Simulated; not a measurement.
# InAs (P6_3mc): all-electron LAPW single point from a Python script

A script is to give an all-electron LAPW single point; the system is InAs (P6_3mc).

Program: the Python package of the program. Level of theory: DFT PBEsol, all-electron LAPW. These are calculated values, not measurements.

**1. The structure**

It takes space group P6_3mc (No. 186, hexagonal). The conventional cell has a = 4.311 Å, b = 4.311 Å, c = 7.089 Å, α = 90.00°, β = 90.00°, γ = 120.00°. In (site symmetry 3m) is surrounded by 4 As at 2.64 to 2.65 Å. As (site symmetry 3m) has 4 In at 2.64 to 2.65 Å in its first shell of neighbours.

The script holds or builds the structure itself.

**2. The script**

inas_lapw.py

```python
import json

import dft as az
from ase import Atoms
import numpy as np


def main() -> None:
    atoms = Atoms(
        ["In", "In", "As", "As"],
        scaled_positions=[
            (2 / 3, 1 / 3, 0.500588),
            (1 / 3, 2 / 3, 0.000588),
            (2 / 3, 1 / 3, 0.874912),
            (1 / 3, 2 / 3, 0.374912),
        ],
        cell=[
            (4.3114, 0.0, 0.0),
            (-2.1557, 3.733782, 0.0),
            (0.0, 0.0, 7.088786),
        ],
        pbc=True,
    )
    crystal = az.Crystal.from_ase(atoms)

    job = (
        crystal.calculation()
        .functional(az.Functional.PBESOL)
        .kpoints(6, 6, 4)
        .occupations("methfessel_paxton", width=50 * az.meV)
        .pseudopotentials("all_electron", lapw=True, basis_error=0.001)
        .stress()
    )
    history = []
    result = job.session().plan().execute(on_event=lambda event: history.append(event["data"]["dr2_ev"]) if event["event"] == "scf_iter" else None)
    rep = result.report
    print("density residual by iteration (eV):", " ".join(f"{value:.1e}" for value in history[:40]))

    n_atoms = len(rep["lattice"]["sites"])
    print("F =", round(rep["free_energy_ev"], 4), "eV for", n_atoms, "atoms")
    print("E(sigma -> 0) =", round(rep["energy_sigma0_ev"], 4), "eV, TS =", round(rep["entropy_ts_ev"], 5), "eV")
    print("closed by", rep["closed_by"], "after", rep["n_iterations"], "iterations")

    print("pressure by term (GPa)")
    for term, tensor in rep["stress_terms_gpa"].items():
        if np.any(tensor):
            print(f"  {term:28s} {np.trace(np.array(tensor)) / 3:12.3f}")
    print(f"  {'total':28s} {np.trace(np.array(rep['stress_gpa'])) / 3:12.3f}")

    keep = ["free_energy_ev", "energy_sigma0_ev", "fermi_energy_ev", "n_iterations", "converged", "magnetization_mub", "n_kpoints"]
    with open("inas.json", "w") as handle:
        json.dump({key: rep[key] for key in keep}, handle, indent=1)

    errors = rep["lapw_basis_errors"]
    print(f"estimated basis error {1000 * errors['total_ev_per_atom']:.3f} meV/atom, target {1000 * errors['basis_error_target_ev_per_atom']:.3f}")
    for sphere in errors["spheres"]:
        print(f"  {sphere['species']:2s} muffin-tin radius {sphere['muffin_tin_radius_ang']:.3f} A, core shells {sphere['core_shells']}")


if __name__ == "__main__":
    main()
```

**3. Running it**

On the command line:

```
$ python inas_lapw.py
```

The log of the run:

```text
density residual by iteration (eV): 1.6e+00 3.7e-01 1.7e-02 1.7e-03 1.7e-04 2.3e-05 3.0e-06 2.2e-07 1.3e-08
F = -442909.5203 eV for 4 atoms
E(sigma -> 0) = -442909.5203 eV, TS = 0.00018 eV
closed by deck_thresholds after 9 iterations
pressure by term (GPa)
  full_potential                     -0.601
  scf_correction                      0.000
  total                              -0.601
estimated basis error 0.439 meV/atom, target 1.000
  As muffin-tin radius 1.279 A, core shells 3
  In muffin-tin radius 1.364 A, core shells 6
```

Run time: 44 s. Hardware: 1 thread of Intel Xeon Platinum 8259CL at 2.50GHz (Skylake/Cascade Lake), shared host; peak memory 0.55 GiB.

It wrote inas.json:

```json
{
 "free_energy_ev": -442909.52031099354,
 "energy_sigma0_ev": -442909.52026498603,
 "fermi_energy_ev": 9.106496025540824,
 "n_iterations": 9,
 "converged": true,
 "magnetization_mub": 0.0,
 "n_kpoints": 21
}
```

**4. The run's own record**

The report of the run holds:

```csv
item,value
SCF cycles in all,9
k-points solved,21
plane waves,1177
bands,53
valence electrons,88
free energy (eV),-442909.52031
Fermi level (eV),9.106
"lowest empty less highest filled level on the mesh, by band count (eV)",0.000
pressure (GPa; positive when compressed),-0.60
```

**5. Outcome**

| quantity | value |
| --- | --- |
| free energy | -442909.5203 eV (-110727.3801 eV/atom) |
| gap on the mesh | none |
| pressure | -0.60 GPa |

In words: Filled and empty levels meet on the mesh: no gap at this level. The pressure of -0.6 GPa means that the cell would shrink if relaxed at this level. What to keep in mind:
- All-electron totals depend on functional, relativistic treatment and basis; only differences at equal settings carry meaning.
- Cold and Methfessel-Paxton smearing aren't meant for a gap as narrow as their width.
- The gap on the mesh is very small: such values hang on mesh and functional, which can close or open them.
- Pressure is positive in compression.
- The structure comes from a database of computed cells and needn't be a stable or known phase.
